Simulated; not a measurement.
# Ti: a line through an energy map

One line of a two-coordinate grid on Ti (P6/mmm, No. 191; 6 atoms in the cell): amplitude of mode 5 (135 cm⁻¹) is varied, at amplitude of mode 4 (113 cm⁻¹) = −0.085 Å.

Computed with an electronic-structure code (DFT PBE, scalar-relativistic, plane waves, PAW, unless a step's input says otherwise).

7 further runs of the same task are left out: 1 that didn't finish, 6 set aside as unsound or not needed.

### Step 1. The structure to begin with

It takes space group P6/mmm (No. 191, hexagonal). Conventional cell: a = 4.579 Å, b = 4.579 Å, c = 2.832 Å, α = 90.00°, β = 90.00°, γ = 120.00°. Around Ti (site symmetry 6/mmm) lie 14 Ti at 2.83 to 3.00 Å. Ti (site symmetry -6m2) has 11 Ti at 2.64 to 3.00 Å as nearest neighbours.

Structure file:

```
CELL_PARAMETERS angstrom
4.57910 0.00000 0.00000
-2.28955 3.96562 0.00000
0.00000 0.00000 2.83176
ATOMIC_POSITIONS crystal
Ti 0.00000 0.00000 0.00000
Ti 0.33333 0.66667 0.50000
Ti 0.66667 0.33333 0.50000
```

It goes back to an entry of the Materials Project, which need not be the stable form.

This cell was relaxed beforehand with the same method: volume 17.14 Å³/atom, gap on the mesh none (metal).

### Step 2. Plan of the line

The energy is mapped over two normal modes frozen in (zone-centre modes of the cell shown, which folds in the wave vector (0, 1/2, 1/2) of the primitive cell).

- amplitude of mode 4 (113 cm⁻¹), largest displacement: 11 values from −0.142 to 0.142 Å
- amplitude of mode 5 (135 cm⁻¹), largest displacement: 11 values from −0.118 to 0.118 Å

Nothing else is relaxed (the cell and all other modes fixed). Energies count from the relaxed high-symmetry cell. Points are written as (first, second).

The modes come from a phonon run on the reference cell, made beforehand.

Displacement patterns for an amplitude of 1 (Å):

| atom | x1 | y1 | z1 | x2 | y2 | z2 |
| --- | --- | --- | --- | --- | --- | --- |
| Ti1 | 0.000 | 0.000 | 0.000 | 0.000 | 0.000 | 0.000 |
| Ti2 | 0.000 | 0.000 | 0.000 | 0.000 | 0.000 | 0.000 |
| Ti3 | 1.000 | 0.000 | 0.000 | 0.000 | 0.000 | 1.000 |
| Ti4 | -1.000 | 0.000 | 0.000 | 0.000 | 0.000 | 1.000 |
| Ti5 | 1.000 | 0.000 | 0.000 | 0.000 | 0.000 | -1.000 |
| Ti6 | -1.000 | 0.000 | 0.000 | 0.000 | 0.000 | -1.000 |

### Step 3. Grid point (−0.085 Å, −0.118 Å)

File input.yaml:

```yaml
crystal:
  lattice:
    - [-4.5790987815, 0.0, 0.0]
    - [-2.2895493907, 3.9656158712, 2.8317615652]
    - [-2.2895493907, 3.9656158712, -2.8317615652]
  atoms:
    - { symbol: Ti, position: [0.0, 0.0, 0.0] }
    - { symbol: Ti, position: [0.0, 0.5, 0.5] }
    - { symbol: Ti, position: [0.685272948, 0.5624982458, 0.1041684208] }
    - { symbol: Ti, position: [0.6480603854, 0.0624982458, 0.6041684208] }
    - { symbol: Ti, position: [0.3519396146, 0.4375017542, 0.8958315792] }
    - { symbol: Ti, position: [0.314727052, 0.9375017542, 0.3958315792] }
basis:
  ecutwfc: 520.0
kpoints:
  mp_grid: { grid: [10, 10, 10] }
hamiltonian:
  xc: pbe
  pseudopotentials: { kind: paw, paw: { folder: soft_1 } }
scf:
  occupations: { method: gaussian, width: 0.15 }
output:
  forces: true
  stress: true
  eigenvalues: true
```

Started as:

```console
$ dft run input.yaml --threads 4 --pin off --max-ram 8192MiB --backend cpu --events-out ev --progress --plain --runs-dir out
```

Standard output, cut to the lines that bear on the results:

```text
Warning: RAYON_NUM_THREADS=4 ignored (pool sized by the plan → 4); use --threads N
[...]
Pseudopotentials: kind: paw
Pseudopotential: Ti, paw, valence charge 12, recommended cutoff 420 eV (normal), <dir>
Functional definition: PBE
[...]
Crystal: 6 atoms, lattice volume = 102.844 Å³
Basis set: ecut = 520 eV, 2749 PW (Γ), exchange–correlation on 72×90×90 points (8 copies of the dense FFT grid, shifted against one another)
Bands: 44, of which v1, the nominal top of the filled ones, is band 36 counted from 1 (35 counted from 0)
Symmetry: 4 space group operations
Space group: C2/c (ITA 15), of the structure as read, at distance tolerance 4.7e-5 Å
k-points: 282 of 1000
[...]
SCF iter   1: F=—  HF=-14999.221852 eV  |F-HF|=—  |Δ(HF+E_count)|=         —  Δρ=5.98e-2  dr2=4.12e0  ethr=3.10e-3  ⟨swp⟩=6.0  Hψ=43111  notcnv=0
[...]
SCF iter   9: F=-14997.975474 eV  HF=-14997.975474 eV  |F-HF|=1.39e-9  |Δ(HF+E_count)|=   8.70e-9  Δρ=1.34e-6  dr2=2.05e-9  ethr=1.39e-10  ⟨swp⟩=3.0  Hψ=31441  notcnv=0
[...]
SCF converged after 9 iterations
Free energy (F): -14997.975474 eV
[...]
E sigma→0 (E₀):  -14997.940436 eV
Entropy (-TS):   -0.070077 eV (-11.680 meV/atom)
Fermi energy:    13.338717 eV
[...]
--- Forces (eV/Å), atoms counted from 1 ---
  atom   1  Ti     0.08600694    -0.00000000    -0.00000000
  atom   2  Ti    -0.08600694     0.00000000     0.00000000
  atom   3  Ti     0.10591549    -0.06827159     0.34900116
  atom   4  Ti    -0.10591549    -0.06827159     0.34900116
  atom   5  Ti     0.10591549     0.06827159    -0.34900116
  atom   6  Ti    -0.10591549     0.06827159    -0.34900116
[...]
--- Stress (GPa, compression-positive) ---
        0.360746      -0.000000      -0.000000
       -0.000000      -0.398661      -0.063993
       -0.000000      -0.063993       0.496131
  P = ⅓ Tr σ = 0.1527 GPa (1.527 kbar)
--- Band table (eV; the first three rows and the last of 282) ---
[...]
```

It took 19 s on 4 threads of Intel Xeon Platinum 8488C (Sapphire Rapids), shared host; peak memory 1.4 GiB.

On the map this point reads 110 meV.

### Step 4. Point (−0.085 Å, −0.094 Å)

File input.yaml:

```yaml
crystal:
  lattice:
    - [-4.5790987815, 0.0, 0.0]
    - [-2.2895493907, 3.9656158712, 2.8317615652]
    - [-2.2895493907, 3.9656158712, -2.8317615652]
  atoms:
    - { symbol: Ti, position: [0.0, 0.0, 0.0] }
    - { symbol: Ti, position: [0.0, 0.5, 0.5] }
    - { symbol: Ti, position: [0.685272948, 0.5666652633, 0.1000014033] }
    - { symbol: Ti, position: [0.6480603854, 0.0666652633, 0.6000014033] }
    - { symbol: Ti, position: [0.3519396146, 0.4333347367, 0.8999985967] }
    - { symbol: Ti, position: [0.314727052, 0.9333347367, 0.3999985967] }
basis:
  ecutwfc: 520.0
kpoints:
  mp_grid: { grid: [10, 10, 10] }
hamiltonian:
  xc: pbe
  pseudopotentials: { kind: paw, paw: { folder: soft_1 } }
scf:
  occupations: { method: gaussian, width: 0.15 }
output:
  forces: true
  stress: true
  eigenvalues: true
  write_density: true
  write_potential: true
  elf: true
  volumetric_format: npy
```

Started as:

```console
$ dft run input.yaml --threads 4 --pin off --max-ram 8192MiB --backend cpu --events-out ev --progress --plain --runs-dir out
```

Standard output:

```text
Warning: RAYON_NUM_THREADS=4 ignored (pool sized by the plan → 4); use --threads N
Engine: dft, x86_64-unknown-linux-gnu
[... 3 set-up lines as earlier in the session ...]
  parameter kappa = 0.804
  parameter beta = 0.06672455060314922
  exchange = pbe_x(kappa = kappa, mu = beta*pi^2/3)
  correlation = pbe_c(beta = beta)
Crystal: 6 atoms, lattice volume = 102.844 Å³
Basis set: ecut = 520 eV, 2749 PW (Γ), exchange–correlation on 72×90×90 points (8 copies of the dense FFT grid, shifted against one another)
Bands: 44, of which v1, the nominal top of the filled ones, is band 36 counted from 1 (35 counted from 0)
[... 2 set-up lines as earlier in the session ...]
k-points: 282 of 1000
Non-local potential: Ti, projectors of the file, l = 0: 3, l = 1: 2, l = 2: 3, l = 3: 1
PAW form: soft (Blöchl's): semilocal exchange-correlation on the pseudo side does not see the compensation charge
PAW one-centre angular grid: Ti, 590 points (default); XC on 64 Gauss nodes
Initial density: superposition of atomic densities (chi_scale 0.1, normalization cell)
Initial wavefunctions: pseudopotential atomic-orbital guess
Functional: x = pbe(κ = 0.804, μ = 0.2195149727645171), c = pbe(β = 0.06672455060314922)
SCF iter   1: F=—  HF=-14999.263474 eV  |F-HF|=—  |Δ(HF+E_count)|=         —  Δρ=6.01e-2  dr2=4.17e0  ethr=3.10e-3  ⟨swp⟩=6.0  Hψ=42952  notcnv=0
preconditioner: auto → Kerker (q_TF=auto, 2.571 Å⁻¹)  [metal: Δε(μ)=0.002 eV  Ē_g=2.708 eV  σ=0.150 eV  W_gap=0.01  n_scr=24 (ndim 8)  ℏωp=17.9 eV  f_vac=0.000  D(μ)=4.69/eV (n_scr^D=46)]
SCF iter   2: F=—  HF=-14998.242967 eV  |F-HF|=—  |Δ(HF+E_count)|=    1.02e0  Δρ=2.65e-2  dr2=8.51e-1  ethr=3.10e-3  ⟨swp⟩=3.0  Hψ=21509  notcnv=0  defer=249
SCF iter   3: F=—  HF=-14998.004881 eV  |F-HF|=—  |Δ(HF+E_count)|=   2.38e-1  Δρ=6.24e-3  dr2=4.04e-2  ethr=1.18e-3  ⟨swp⟩=2.2  Hψ=17283  notcnv=0  defer=249
SCF iter   4: F=—  HF=-14998.005085 eV  |F-HF|=—  |Δ(HF+E_count)|=   2.04e-4  Δρ=2.00e-3  dr2=6.19e-3  ethr=5.61e-5  ⟨swp⟩=2.0  Hψ=17040  notcnv=0  defer=247
SCF iter   5: F=—  HF=-14998.004784 eV  |F-HF|=—  |Δ(HF+E_count)|=   3.00e-4  Δρ=5.82e-4  dr2=4.47e-4  ethr=8.59e-6  ⟨swp⟩=1.4  Hψ=12422  notcnv=0  defer=246
SCF iter   6: F=—  HF=-14998.004793 eV  |F-HF|=—  |Δ(HF+E_count)|=   8.56e-6  Δρ=1.50e-4  dr2=4.28e-5  ethr=6.21e-7  ⟨swp⟩=2.0  Hψ=14954  notcnv=0  defer=246
SCF iter   7: F=—  HF=-14998.004820 eV  |F-HF|=—  |Δ(HF+E_count)|=   2.68e-5  Δρ=2.37e-5  dr2=7.40e-7  ethr=5.95e-8  ⟨swp⟩=1.9  Hψ=13361  notcnv=0  defer=246
SCF iter   8: F=—  HF=-14998.004820 eV  |F-HF|=—  |Δ(HF+E_count)|=   1.43e-8  Δρ=8.16e-6  dr2=1.28e-7  ethr=1.39e-10  ⟨swp⟩=12.8  Hψ=77349  notcnv=0
SCF iter   9: F=-14998.004820 eV  HF=-14998.004820 eV  |F-HF|=1.31e-9  |Δ(HF+E_count)|=   8.94e-9  Δρ=1.33e-6  dr2=2.03e-9  ethr=1.39e-10  ⟨swp⟩=6.3  Hψ=59124  notcnv=0
SCF 1 converged in 9 iterations: F = -14998.004820 eV  dr2 = 2.03e-9
SCF converged after 9 iterations
Free energy (F): -14998.004820 eV
Harris-Foulkes:  -14998.004820 eV  (|F-HF|=1.31e-9)
Internal energy: -14997.936369 eV  (E = F + TS)
E sigma→0 (E₀):  -14997.970594 eV
Entropy (-TS):   -0.068450 eV (-11.408 meV/atom)
Fermi energy:    13.346040 eV
--- Per-component energies (eV) ---
  E_band       = -937.823687
  E_kinetic    = 1688.501181
  E_local      = -5213.765030  (includes V_loc(G=0)·N_el)
  E_nonlocal   = 363.877052
  E_hartree    = 2070.747359
  E_xc         = -697.407325
  E_vxc        = -873.356235  (∫ρ·V_xc dr)
  E_paw        = -6253.720968  (= ΣΔE_a)
  E_vpaw       = -1044.573873  (= ΣTr[D̂ρ^β])
  E_aug_tail   = -0.000172  (compensation charges beyond the density's cutoff)
  E_ewald      = -6956.168466
  E_smearing   = -0.068450  (= −TS)
  E_closure    = -0.000000  (closes the sum)
  Σ components = -14998.004820   (vs F -14998.004820, Δ=0.00e0)
--- Forces (eV/Å), atoms counted from 1 ---
  atom   1  Ti     0.06799043    -0.00000000    -0.00000000
  atom   2  Ti    -0.06799043     0.00000000     0.00000000
  atom   3  Ti     0.12725831    -0.07103689     0.27304811
  atom   4  Ti    -0.12725831    -0.07103689     0.27304811
  atom   5  Ti     0.12725831     0.07103689    -0.27304811
  atom   6  Ti    -0.12725831     0.07103689    -0.27304811
  max |Σ_I F_I| component: 2.78e-17 eV/Å
--- Stress (GPa, compression-positive) ---
        0.372864      -0.000000      -0.000000
       -0.000000      -0.347890      -0.052862
       -0.000000      -0.052862       0.296984
  P = ⅓ Tr σ = 0.1073 GPa (1.073 kbar)
--- Band table (eV; the first three rows and the last of 282) ---
  k-point 0: bands = ["-43.4261", "-43.3544", "-43.1955", "-43.1020", "-43.0448", "-43.0403", "-19.8709", "-19.8207", "-19.7733", "-19.7595", "-19.6795", "-19.6782", "-19.6541", "-19.6498", "-19.5997", "-19.4828", "-19.4043", "-19.3830", "-19.2378", "-19.1980", "-19.1337", "-19.1025", "-19.0909", "-19.0627", "7.3027", "10.8871", "11.3339", "11.4987", "11.7598", "12.1871", "12.5428", "12.6658", "12.6823", "12.7686", "12.7997", "12.9018", "13.2975", "13.6295", "14.1016", "14.1404", "14.3051", "14.5793", "14.5803", "14.6116"]
  k-point 1: bands = ["-43.4240", "-43.3558", "-43.1941", "-43.1060", "-43.0435", "-43.0400", "-19.8617", "-19.8118", "-19.7780", "-19.7699", "-19.6922", "-19.6657", "-19.6625", "-19.6136", "-19.5879", "-19.4813", "-19.4152", "-19.3925", "-19.2314", "-19.2108", "-19.1447", "-19.1072", "-19.0918", "-19.0651", "7.3885", "10.9198", "11.2542", "11.5407", "11.7757", "12.1984", "12.4459", "12.5170", "12.6330", "12.7710", "12.8014", "12.9340", "13.4075", "13.6497", "14.0769", "14.1519", "14.3220", "14.5490", "14.5759", "14.6369"]
  k-point 2: bands = ["-43.4180", "-43.3599", "-43.1896", "-43.1162", "-43.0406", "-43.0392", "-19.8381", "-19.7984", "-19.7852", "-19.7722", "-19.7283", "-19.6367", "-19.6307", "-19.5799", "-19.5553", "-19.4771", "-19.4402", "-19.4197", "-19.2481", "-19.2172", "-19.1764", "-19.1194", "-19.0941", "-19.0717", "7.6416", "10.8719", "11.1562", "11.6521", "11.8298", "12.1871", "12.2049", "12.3349", "12.5298", "12.6976", "12.7534", "13.0012", "13.6206", "13.7485", "13.9711", "14.2785", "14.2842", "14.5262", "14.5836", "14.6698"]
  k-point 281: bands = ["-43.3988", "-43.3660", "-43.1445", "-43.1124", "-43.0871", "-43.0563", "-19.8966", "-19.8070", "-19.7787", "-19.7488", "-19.7291", "-19.6013", "-19.5713", "-19.5130", "-19.4960", "-19.4538", "-19.4148", "-19.4007", "-19.2839", "-19.2759", "-19.2328", "-19.2229", "-19.0963", "-19.0747", "9.9421", "10.3137", "10.8247", "11.0642", "11.1372", "12.0351", "12.2059", "12.4679", "12.8218", "12.9617", "13.0520", "13.2336", "13.3584", "13.5309", "13.6114", "13.7588", "14.1022", "14.4296", "14.4937", "14.5786"]
```

Run time: 25 s. Hardware: 4 threads of Intel Xeon Platinum 8488C (Sapphire Rapids), shared host; peak memory 1.4 GiB.

The maps below are laid out on this run's own conventional cell (a, b, c = 9.746, 4.579, 5.664 Å).

Density in a lattice plane of the grid's cell (edges 9.75 and 5.66 Å, at 0.000 of the third edge), which holds Ti.

Ten even steps from ' ' (0.17 e/Å³) to '@' (12.20 e/Å³):
```
==                            ==@@**        ..++
                            ..****..            
                  ..          ..                
              ..****..                          
==++..        **@@==                            
@@++        ..==--              --==..        ++
==                            ==@@**        ..++
                            ..****..            
                  ..          ..                
              ..****..                          
==++..        **@@==                            
@@++        ..==--              --==..        ++
```
Columns run along the first of these edges and rows up along the second, over one cell in 24 and 12 even steps from the bottom left corner. Atoms in the plane (fractional): Ti at (0.00, 0.00), Ti at (0.00, 0.50), Ti at (0.67, 0.90), Ti at (0.67, 0.40), Ti at (0.33, 0.10), Ti at (0.33, 0.60).

ELF in the same plane.

Ten even steps from ' ' (0.11) to '@' (0.76):
```
@@++  **==  ::--  ..==****..::@@##@@++  ::  ##@@
..  ++**--..  ....      ..  ##@@@@**  --..  ====
        ::==--  --##++      ++##--  --==::      
..====  ..--  **@@@@##  ..      ....  ..--**++  
@@@@##  ::  ++@@##@@::..****==..  --::  ==**  ++
**@@==..--..##@@@@::..%%@@%%..::@@@@##..--..==@@
@@++  **==  ::--  ..==****..::@@##@@++  ::  ##@@
..  ++**--..  ....      ..  ##@@@@**  --..  ====
        ::==--  --##++      ++##--  --==::      
..====  ..--  ##@@@@##  ..      ....  ..--**++  
@@@@##  ::  ++@@##@@::..****==..  --::  ==**  ++
**@@==..--..##@@@@::..%%@@%%..::@@@@##..--..==@@
```
Columns run along the first of these edges and rows up along the second, over one cell in 24 and 12 even steps from the bottom left corner. Atoms in the plane (fractional): Ti at (0.00, 0.00), Ti at (0.00, 0.50), Ti at (0.67, 0.90), Ti at (0.67, 0.40), Ti at (0.33, 0.10), Ti at (0.33, 0.60).

Both are smooth fields of the valence electrons: close to the nuclei they are not physical.

Outside the cores ELF peaks at 0.77 between the atoms, 1.9 Å from Ti.

That is 81 meV from the zero.

### Step 5. Point (−0.085 Å, −0.071 Å)

File input.yaml:

```yaml
crystal:
  lattice:
    - [-4.5790987815, 0.0, 0.0]
    - [-2.2895493907, 3.9656158712, 2.8317615652]
    - [-2.2895493907, 3.9656158712, -2.8317615652]
  atoms:
    - { symbol: Ti, position: [0.0, 0.0, 0.0] }
    - { symbol: Ti, position: [0.0, 0.5, 0.5] }
    - { symbol: Ti, position: [0.685272948, 0.5708322808, 0.0958343858] }
    - { symbol: Ti, position: [0.6480603854, 0.0708322808, 0.5958343858] }
    - { symbol: Ti, position: [0.3519396146, 0.4291677192, 0.9041656142] }
    - { symbol: Ti, position: [0.314727052, 0.9291677192, 0.4041656142] }
basis:
  ecutwfc: 520.0
kpoints:
  mp_grid: { grid: [10, 10, 10] }
hamiltonian:
  xc: pbe
  pseudopotentials: { kind: paw, paw: { folder: soft_1 } }
scf:
  occupations: { method: gaussian, width: 0.15 }
output:
  forces: true
  stress: true
  eigenvalues: true
```

Started as:

```console
$ dft run input.yaml --threads 4 --pin off --max-ram 8192MiB --backend cpu --events-out ev --progress --plain --runs-dir out
```

Standard output, cut to the lines that bear on the results:

```text
Warning: RAYON_NUM_THREADS=4 ignored (pool sized by the plan → 4); use --threads N
[...]
[... 3 set-up lines as earlier in the session ...]
[...]
Crystal: 6 atoms, lattice volume = 102.844 Å³
Basis set: ecut = 520 eV, 2749 PW (Γ), exchange–correlation on 72×90×90 points (8 copies of the dense FFT grid, shifted against one another)
Bands: 44, of which v1, the nominal top of the filled ones, is band 36 counted from 1 (35 counted from 0)
[... 2 set-up lines as earlier in the session ...]
k-points: 282 of 1000
[...]
SCF iter   1: F=—  HF=-14999.295979 eV  |F-HF|=—  |Δ(HF+E_count)|=         —  Δρ=6.04e-2  dr2=4.22e0  ethr=3.10e-3  ⟨swp⟩=6.0  Hψ=42823  notcnv=0
[...]
SCF iter   9: F=-14998.027115 eV  HF=-14998.027115 eV  |F-HF|=1.09e-9  |Δ(HF+E_count)|=   8.69e-9  Δρ=1.29e-6  dr2=1.89e-9  ethr=1.39e-10  ⟨swp⟩=3.0  Hψ=31961  notcnv=0
[...]
SCF converged after 9 iterations
Free energy (F): -14998.027115 eV
[...]
E sigma→0 (E₀):  -14997.993350 eV
Entropy (-TS):   -0.067532 eV (-11.255 meV/atom)
Fermi energy:    13.352258 eV
[...]
--- Forces (eV/Å), atoms counted from 1 ---
  atom   1  Ti     0.05015965    -0.00000000    -0.00000000
  atom   2  Ti    -0.05015965     0.00000000     0.00000000
  atom   3  Ti     0.14477354    -0.07333748     0.19989928
  atom   4  Ti    -0.14477354    -0.07333748     0.19989928
  atom   5  Ti     0.14477354     0.07333748    -0.19989928
  atom   6  Ti    -0.14477354     0.07333748    -0.19989928
[...]
--- Stress (GPa, compression-positive) ---
        0.391108      -0.000000      -0.000000
       -0.000000      -0.290411      -0.041116
       -0.000000      -0.041116       0.121182
  P = ⅓ Tr σ = 0.0740 GPa (0.740 kbar)
--- Band table (eV; the first three rows and the last of 282) ---
[...]
```

It took 23 s on 4 threads of Intel Xeon Platinum 8488C (Sapphire Rapids), shared host; peak memory 1.4 GiB.

That is 58 meV from the zero.

(Continued in part 2 of 2.)
